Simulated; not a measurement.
# Os: stress in a strained cell, part 2 of 2

Os is deformed so: equal xx and yy strain of +1 %. What stress and forces result, by LAPW, PAW and all-electron datasets made for the crystal?

DFT PBEsol; a database cell (COD). «Crystal datasets» are all-electron PAW datasets made for this crystal. The steps go on from the part before.

### Step 4. PAW with frozen cores

input.yaml reads:

```yaml
crystal:
  lattice:
    - [2.7614409753, 0.0, 0.0]
    - [-1.3807204877, 2.3914780356, 0.0]
    - [0.0, 0.0, 4.3197]
  atoms:
    - { symbol: Os, position: [0.3333333333, 0.6666666667, 0.25] }
    - { symbol: Os, position: [0.6666666667, 0.3333333333, 0.75] }
kpoints:
  mp_grid: { grid: [17, 17, 10] }
scf:
  occupations: { method: fermi_dirac, width: 0.08 }
hamiltonian:
  xc: pbesol
  pseudopotentials: { kind: paw }
output:
  forces: true
  stress: true
  eigenvalues: true
  efg: { contact_densities: true }
```

Command:

```sh
dft run input.yaml --threads 1 --pin off --max-ram 3072MiB --backend cpu --events-out ev --progress --plain --runs-dir out
```

Log:

```text
Os: output.efg is read without spin–orbit coupling, which moves field gradients at and beside such atoms by some per cent and up to a factor of two; PAW files take it under magnetization.noncollinear and magnetization.spin_orbit
Engine: dft
Pseudopotentials: kind: paw
Pseudopotential: Os, paw, valence charge 16, recommended cutoff 420 eV (normal)
Functional definition: PBEsol
  exchange = pbesol_x
  correlation = pbesol_c
Crystal: 2 atoms, lattice volume = 28.527 Å³
Basis set: ecut = 420 eV, 561 PW (Γ), exchange–correlation on 40×40×60 points (8 copies of the dense FFT grid, shifted against one another)
Bands: 20, of which v1, the nominal top of the filled ones, is band 16 counted from 1 (15 counted from 0)
Symmetry: 24 space group operations
Space group: P63/mmc (ITA 194), of the structure as read, at distance tolerance 3.1e-5 Å
k-points: 198 of 2890
Non-local potential: Os, projectors of the file, l = 0: 3, l = 1: 2, l = 2: 2, l = 3: 1
PAW form: soft (Blöchl's): semilocal exchange-correlation on the pseudo side does not see the compensation charge
PAW frozen core: Os, regenerated for the run's functional, and the local potential with it (the file was generated under x = pbe(κ = 0.804, μ = 0.2195149727645171), c = pbe(β = 0.06672455060314922))
PAW one-centre angular grid: Os, 590 points (default); XC on 64 Gauss nodes
Initial density: superposition of atomic densities (neutral atoms: chi_scale 0, normalization atom), corrected by the library's trained network
Initial wavefunctions: pseudopotential atomic-orbital guess
Functional: x = pbesol(κ = 0.804, μ = 0.12345679012345678), c = pbesol(β = 0.046)
SCF iter   1: F=—  HF=-22502.105406 eV  |F-HF|=—  |Δ(HF+E_count)|=         —  Δρ=1.10e-2  dr2=1.72e-2  ethr=1.77e-3  ⟨swp⟩=4.6  Hψ=15461  notcnv=0
preconditioner: auto → none  [metal: Δε(μ)=0.008 eV  Ē_g=6.716 eV  σ=0.080 eV  W_gap=0.02  n_scr=8 (ndim 8)  ℏωp=27.8 eV  f_vac=0.000  D(μ)=1.29/eV (n_scr^D=8)  sad-step TF]
SCF iter   2: F=—  HF=-22502.104363 eV  |F-HF|=—  |Δ(HF+E_count)|=   1.04e-3  Δρ=6.24e-3  dr2=5.33e-3  ethr=5.39e-5  ⟨swp⟩=1.0  Hψ=5594  notcnv=0
SCF iter   3: F=—  HF=-22502.103932 eV  |F-HF|=—  |Δ(HF+E_count)|=   4.31e-4  Δρ=3.14e-4  dr2=1.72e-5  ethr=1.67e-5  ⟨swp⟩=2.0  Hψ=5479  notcnv=0
SCF iter   4: F=—  HF=-22502.103948 eV  |F-HF|=—  |Δ(HF+E_count)|=   1.64e-5  Δρ=4.86e-5  dr2=6.07e-7  ethr=5.39e-8  ⟨swp⟩=2.0  Hψ=5602  notcnv=0
iter 5 did not close the SCF: its close was put off for the readings that it lacked (scf_convergence_deferred on its scf_iter line)
SCF iter   5: F=-22502.103948 eV  HF=-22502.103948 eV  |F-HF|=3.63e-9  |Δ(HF+E_count)|=   1.91e-7  Δρ=6.49e-6  dr2=8.24e-9  ethr=1.90e-9  ⟨swp⟩=2.0  Hψ=5557  notcnv=0
SCF iter   6: F=-22502.103948 eV  HF=-22502.103948 eV  |F-HF|=1.67e-10  |Δ(HF+E_count)|=   1.34e-9  Δρ=1.37e-6  dr2=3.16e-10  ethr=2.58e-11  ⟨swp⟩=2.0  Hψ=11881  notcnv=0
SCF 1 converged in 6 iterations: F = -22502.103948 eV  dr2 = 3.16e-10
SCF converged after 6 iterations
Free energy (F): -22502.103948 eV
Harris-Foulkes:  -22502.103948 eV  (|F-HF|=1.67e-10)
Internal energy: -22502.076566 eV  (E = F + TS)
E sigma→0 (E₀):  -22502.090257 eV
Entropy (-TS):   -0.027382 eV (-13.691 meV/atom)
Fermi energy:    25.282145 eV
--- Per-component energies (eV) ---
  E_band       = -152.606056
  E_kinetic    = 1122.352341
  E_local      = -1610.846621  (includes V_loc(G=0)·N_el)
  E_nonlocal   = 2.233244
  E_hartree    = 662.135927
  E_xc         = -529.958690
  E_vxc        = -566.861193  (∫ρ·V_xc dr)
  E_paw        = -17759.576299  (= ΣΔE_a)
  E_vpaw       = -423.755342  (= ΣTr[D̂ρ^β])
  E_aug_tail   = -0.000178  (compensation charges beyond the density's cutoff)
  E_ewald      = -4388.912157
  E_core_change = 0.495866  (= ΣΔE_core)
  E_smearing   = -0.027382  (= −TS)
  E_closure    = 0.000000  (closes the sum)
  Σ components = -22502.103948   (vs F -22502.103948, Δ=0.00e0)
--- Forces (eV/Å), atoms counted from 1 ---
  atom   1  Os     0.00000000    -0.00000000     0.00000000
  atom   2  Os    -0.00000000     0.00000000     0.00000000
  max |Σ_I F_I| component: 0.00e0 eV/Å
--- Stress (GPa, compression-positive) ---
      -11.911169       0.000000       0.000000
        0.000000     -11.911169       0.000000
        0.000000       0.000000      -7.471163
  P = ⅓ Tr σ = -10.4312 GPa (-104.312 kbar)
--- PAW observables at the nuclei: V_zz in 10²¹ V/m², potentials from the cell's mean, atoms counted from 1 ---
  atom   1  Os V_zz =    -7.547528   η = 0.0000   by run symmetry: allowed
            electrostatic potential = -15469.212592 V   contact ρ = 10298582.277898 e/Å³
  atom   2  Os V_zz =    -7.547528   η = 0.0000   by run symmetry: allowed
            electrostatic potential = -15469.212592 V   contact ρ = 10298582.277898 e/Å³
--- Band table (eV; the first three rows and the last of 198) ---
  k-point 0: bands = ["-61.3414", "-61.2302", "-21.3020", "-20.4263", "-20.4263", "-20.2493", "-20.2493", "-20.1792", "14.4245", "17.6069", "22.2439", "22.2439", "22.6202", "23.0917", "23.0917", "23.6309", "23.6309", "25.3448", "26.8884", "26.8884"]
  k-point 1: bands = ["-61.3387", "-61.2330", "-21.2761", "-20.4220", "-20.4220", "-20.2537", "-20.2537", "-20.2084", "14.5499", "17.6244", "22.1552", "22.1552", "22.5450", "23.0054", "23.0054", "23.8322", "23.8322", "24.9253", "26.9104", "26.9104"]
  k-point 2: bands = ["-61.3308", "-61.2409", "-21.2004", "-20.4095", "-20.4095", "-20.2925", "-20.2663", "-20.2663", "14.9148", "17.6533", "22.0026", "22.0026", "22.3401", "22.7831", "22.7831", "23.9551", "24.3124", "24.3124", "26.9278", "26.9278"]
  k-point 197: bands = ["-61.2291", "-61.2291", "-21.0804", "-21.0804", "-20.7990", "-20.7990", "-20.3778", "-20.3778", "19.4196", "19.4196", "20.4627", "20.4627", "21.8605", "21.8605", "23.9483", "23.9483", "26.8318", "26.8318", "33.0140", "33.0140"]
```

Run time: 4.9 s. Hardware: 1 thread of Arm Neoverse V2, shared host; peak memory 0.4 GiB.

In short: pressure -10.43 GPa; no gap; Vzz Os1 -7.55 (η = 0.00) (10²¹ V/m²).

### Step 5. Datasets made for this crystal

Edit input.yaml of step 4 so:

```diff
@@ -14,3 +14,3 @@
   xc: pbesol
-  pseudopotentials: { kind: paw }
+  pseudopotentials: { kind: all_electron, datasets: crystal }
 output:
```

Command:

```sh
dft run input.yaml --threads 1 --pin off --max-ram 3072MiB --backend cpu --events-out ev --progress --plain --runs-dir out
```

Log:

```text
hamiltonian.pseudopotentials.datasets: crystal makes datasets for this crystal and solves the spheres of its atoms anew in each pass: cutoff 320.0 eV, the density's 1280.0 eV; for an error of 0.50 meV an atom under PBE, 1.0 meV for the cell; an energy difference from a run of another recipe may be off by several times the error for the cell, under r2SCAN by more, where some 0.1 meV an atom stays at smaller errors; Os in spheres of 1.339 Å, 8 of its electrons in bands, 22 on its site; only band paths and densities of states list, in semicore columns, the levels of the semicore shells that are solved separately: 4f of Os, 5s of Os, 5p of Os
band count auto-derived: 13 (N_el = 16.0; filled up to band 8; 12 by the electrons, moments and atoms)
Os: output.efg is read without spin–orbit coupling, which moves field gradients at and beside such atoms by some per cent and up to a factor of two; PAW files take it under magnetization.noncollinear and magnetization.spin_orbit
[... 2 set-up lines as earlier in the session ...]
Pseudopotential: Os, paw, valence charge 30, recommended cutoff 320 eV (normal), Koelling and Harmon's equation, gaussian nucleus
[... 3 set-up lines as earlier in the session ...]
Crystal: 2 atoms, lattice volume = 28.527 Å³
Basis set: ecut = 320 eV, 379 PW (Γ), exchange–correlation on 36×36×54 points (8 copies of the dense FFT grid, shifted against one another)
Bands: 13, of which v1, the nominal top of the filled ones, is band 8 counted from 1 (7 counted from 0)
[... 2 set-up lines as earlier in the session ...]
k-points: 198 of 2890
Non-local potential: Os, projectors of the file, l = 0: 1, l = 1: 1, l = 2: 2
[... 1 set-up line as earlier in the session ...]
PAW one-centre angular grid: Os, 590 points (default); XC on its mesh's 1809 points in the sphere
Initial density: superposition of atomic densities (neutral atoms: chi_scale 0, normalization atom)
[... 2 set-up lines as earlier in the session ...]
iter 1 solved again at ethr=3.33e-2 eV; its pass at ethr=1.00e-1 eV (dr2=5.32e0 eV) is discarded
SCF iter   1: F=—  HF=-938586.550894 eV  |F-HF|=—  |Δ(HF+E_count)|=         —  Δρ=1.39e-1  dr2=5.49e0  ethr=3.33e-2  ⟨swp⟩=2.0  Hψ=15338  notcnv=0
preconditioner: auto → none  [metal: Δε(μ)=0.057 eV  Ē_g=8.431 eV  σ=0.080 eV  W_gap=0.17  n_scr=2 (ndim 8)  ℏωp=27.8 eV  f_vac=0.000  D(μ)=1.03/eV (n_scr^D=2)  sad-step TF]
SCF iter   2: F=—  HF=-938585.671470 eV  |F-HF|=—  |Δ(HF+E_count)|=   8.79e-1  Δρ=8.33e-2  dr2=1.97e0  ethr=3.33e-2  ⟨swp⟩=2.0  Hψ=5148  notcnv=0
iter 3 solved again at ethr=1.05e-3 eV; its pass at ethr=1.23e-2 eV (dr2=1.67e-1 eV) is discarded
SCF iter   3: F=—  HF=-938584.851858 eV  |F-HF|=—  |Δ(HF+E_count)|=   8.20e-1  Δρ=2.52e-2  dr2=1.69e-1  ethr=1.05e-3  ⟨swp⟩=2.1  Hψ=12070  notcnv=0  defer=6
SCF iter   4: F=—  HF=-938584.876603 eV  |F-HF|=—  |Δ(HF+E_count)|=   2.47e-2  Δρ=3.94e-3  dr2=4.05e-3  ethr=1.05e-3  ⟨swp⟩=3.0  Hψ=5576  notcnv=0  defer=1
SCF iter   5: F=—  HF=-938584.878414 eV  |F-HF|=—  |Δ(HF+E_count)|=   1.81e-3  Δρ=2.69e-4  dr2=1.38e-5  ethr=2.53e-5  ⟨swp⟩=3.0  Hψ=7370  notcnv=0
SCF iter   6: F=—  HF=-938584.879253 eV  |F-HF|=—  |Δ(HF+E_count)|=   8.39e-4  Δρ=2.03e-4  dr2=5.98e-6  ethr=8.60e-8  ⟨swp⟩=3.0  Hψ=8176  notcnv=0
SCF iter   7: F=—  HF=-938584.879251 eV  |F-HF|=—  |Δ(HF+E_count)|=   1.26e-6  Δρ=4.97e-5  dr2=4.64e-7  ethr=3.73e-8  ⟨swp⟩=3.0  Hψ=5122  notcnv=0
SCF iter   8: F=-938584.879251 eV  HF=-938584.879251 eV  |F-HF|=9.78e-9  |Δ(HF+E_count)|=   2.18e-7  Δρ=6.57e-6  dr2=7.33e-9  ethr=2.90e-9  ⟨swp⟩=2.0  Hψ=4277  notcnv=0
SCF 1 converged in 8 iterations: F = -938584.879258 eV  dr2 = 7.33e-9
  Residual-converged pass: ⟨swp⟩=3.4  Hψ=5926  notcnv=0  max |occ|·‖R‖ = 5.2e-6 eV (tolerance 5.3e-6 eV)  dr2=6.62e-9  dr2_onsite=1.46e-8  max |Δocc| = 2.6e-10
SCF converged after 8 iterations
Free energy (F): -938584.879258 eV
Harris-Foulkes:  -938584.879258 eV  (|F-HF|=9.78e-9)
Internal energy: -938584.851876 eV  (E = F + TS)
E sigma→0 (E₀):  -938584.865567 eV
Entropy (-TS):   -0.027383 eV (-13.691 meV/atom)
Past the cutoff: the bands carry plane waves up to 1.75 times it, of which those up to 1.5 times it add -0.000260 eV an atom, each by itself; the spheres take 0.000150 eV an atom off the energy for waves past 1.75 times it
By the cutoff:   a pressure is off by up to 0.007 GPa (1.2 times the spheres' own share and the shells' term, over an atom's volume, and 0.004 GPa: a bound that held against runs at twice the plane waves)
Past the cutoffs: a stress includes 0.0023 GPa for waves and charges beyond them, in addition to the slope of what the spheres take
In the spheres:  the bands' charges fall short by 5.2e-7 e at most (sound up to 1e-3), those of shells solved beside the bands by 8.6e-8 e (sound up to 5e-4)
Fermi energy:    31.869807 eV
--- Per-component energies (eV) ---
  The terms above E_closure are by the made datasets' own strengths, without shells solved beside the bands.
--- Forces (eV/Å), atoms counted from 1 ---
  atom   1  Os     0.00000000    -0.00000000     0.00000000
  atom   2  Os    -0.00000000     0.00000000     0.00000000
  max |Σ_I F_I| component: 0.00e0 eV/Å
--- Stress (GPa, compression-positive) ---
      -11.892147       0.000000       0.000000
        0.000000     -11.892147       0.000000
        0.000000       0.000000      -7.470178
  P = ⅓ Tr σ = -10.4182 GPa (-104.182 kbar)
  It holds what live shells' own plane waves past their cutoff add
--- PAW observables at the nuclei: V_zz in 10²¹ V/m², potentials from the cell's mean, atoms counted from 1 ---
  atom   1  Os V_zz =    -7.626616   η = 0.0000   by run symmetry: allowed
            electrostatic potential = -15466.325784 V   contact ρ = 10292928.696735 e/Å³
  atom   2  Os V_zz =    -7.626616   η = 0.0000   by run symmetry: allowed
            electrostatic potential = -15466.325784 V   contact ρ = 10292928.696735 e/Å³
--- Band table (eV; the first three rows and the last of 198) ---
  k-point 0: bands = ["21.0193", "24.1966", "28.8324", "28.8324", "29.2095", "29.6800", "29.6800", "30.2194", "30.2194", "31.9336", "33.4757"]
  k-point 1: bands = ["21.1444", "24.2140", "28.7438", "28.7438", "29.1343", "29.5937", "29.5937", "30.4206", "30.4206", "31.5139", "33.4978"]
  k-point 2: bands = ["21.5087", "24.2431", "28.5915", "28.5915", "28.9293", "29.3715", "29.3715", "30.5434", "30.9006", "30.9006", "33.5156"]
  k-point 197: bands = ["26.0080", "26.0080", "27.0506", "27.0506", "28.4482", "28.4482", "30.5357", "30.5357", "33.4195", "33.4195", "39.6074"]
```

Wall time 20 s (1 thread of Arm Neoverse V2, shared host); peak memory 0.68 GiB.

In short: pressure -10.42 GPa; no gap; Vzz Os1 -7.63 (η = 0.00) (10²¹ V/m²).

### Step 6. Side by side

Stress (GPa, compression positive):

| method | xx | yy | zz | yz | xz | xy |
| --- | --- | --- | --- | --- | --- | --- |
| LAPW | -11.89 | -11.89 | -7.46 | 0.00 | 0.00 | 0.00 |
| PAW | -11.91 | -11.91 | -7.47 | 0.00 | 0.00 | 0.00 |
| crystal datasets | -11.89 | -11.89 | -7.47 | 0.00 | 0.00 | 0.00 |

```
          method  pressure (GPa)  Vzz Os1 (10²¹ V/m²)  SCF cycles, all passes
            LAPW          -10.41                    –                       8
             PAW          -10.43                -7.55                       6
crystal datasets          -10.42                -7.63                       8
```

### Step 7. What came out

The summary covers parts 1 to 2.

```
                                 quantity                                                 value
                                 pressure  LAPW -10.41, PAW -10.43, crystal datasets -10.42 GPa
largest shear or deviatoric stress (LAPW)                                              2.95 GPa
```

The largest part of the stress beyond the pressure is 2.95 GPa in size, in the zz component; the atoms are carried along and not relaxed. No run of the undeformed cell stands beside it, so the pressure holds what the given cell had before the change. PAW: stress within 0.02 GPa of LAPW. Crystal datasets: stress within 0.01 GPa of LAPW. Spin-orbit coupling is left out, though the cell holds Os; in elements this heavy it can shift bands and gaps by tenths of an eV.
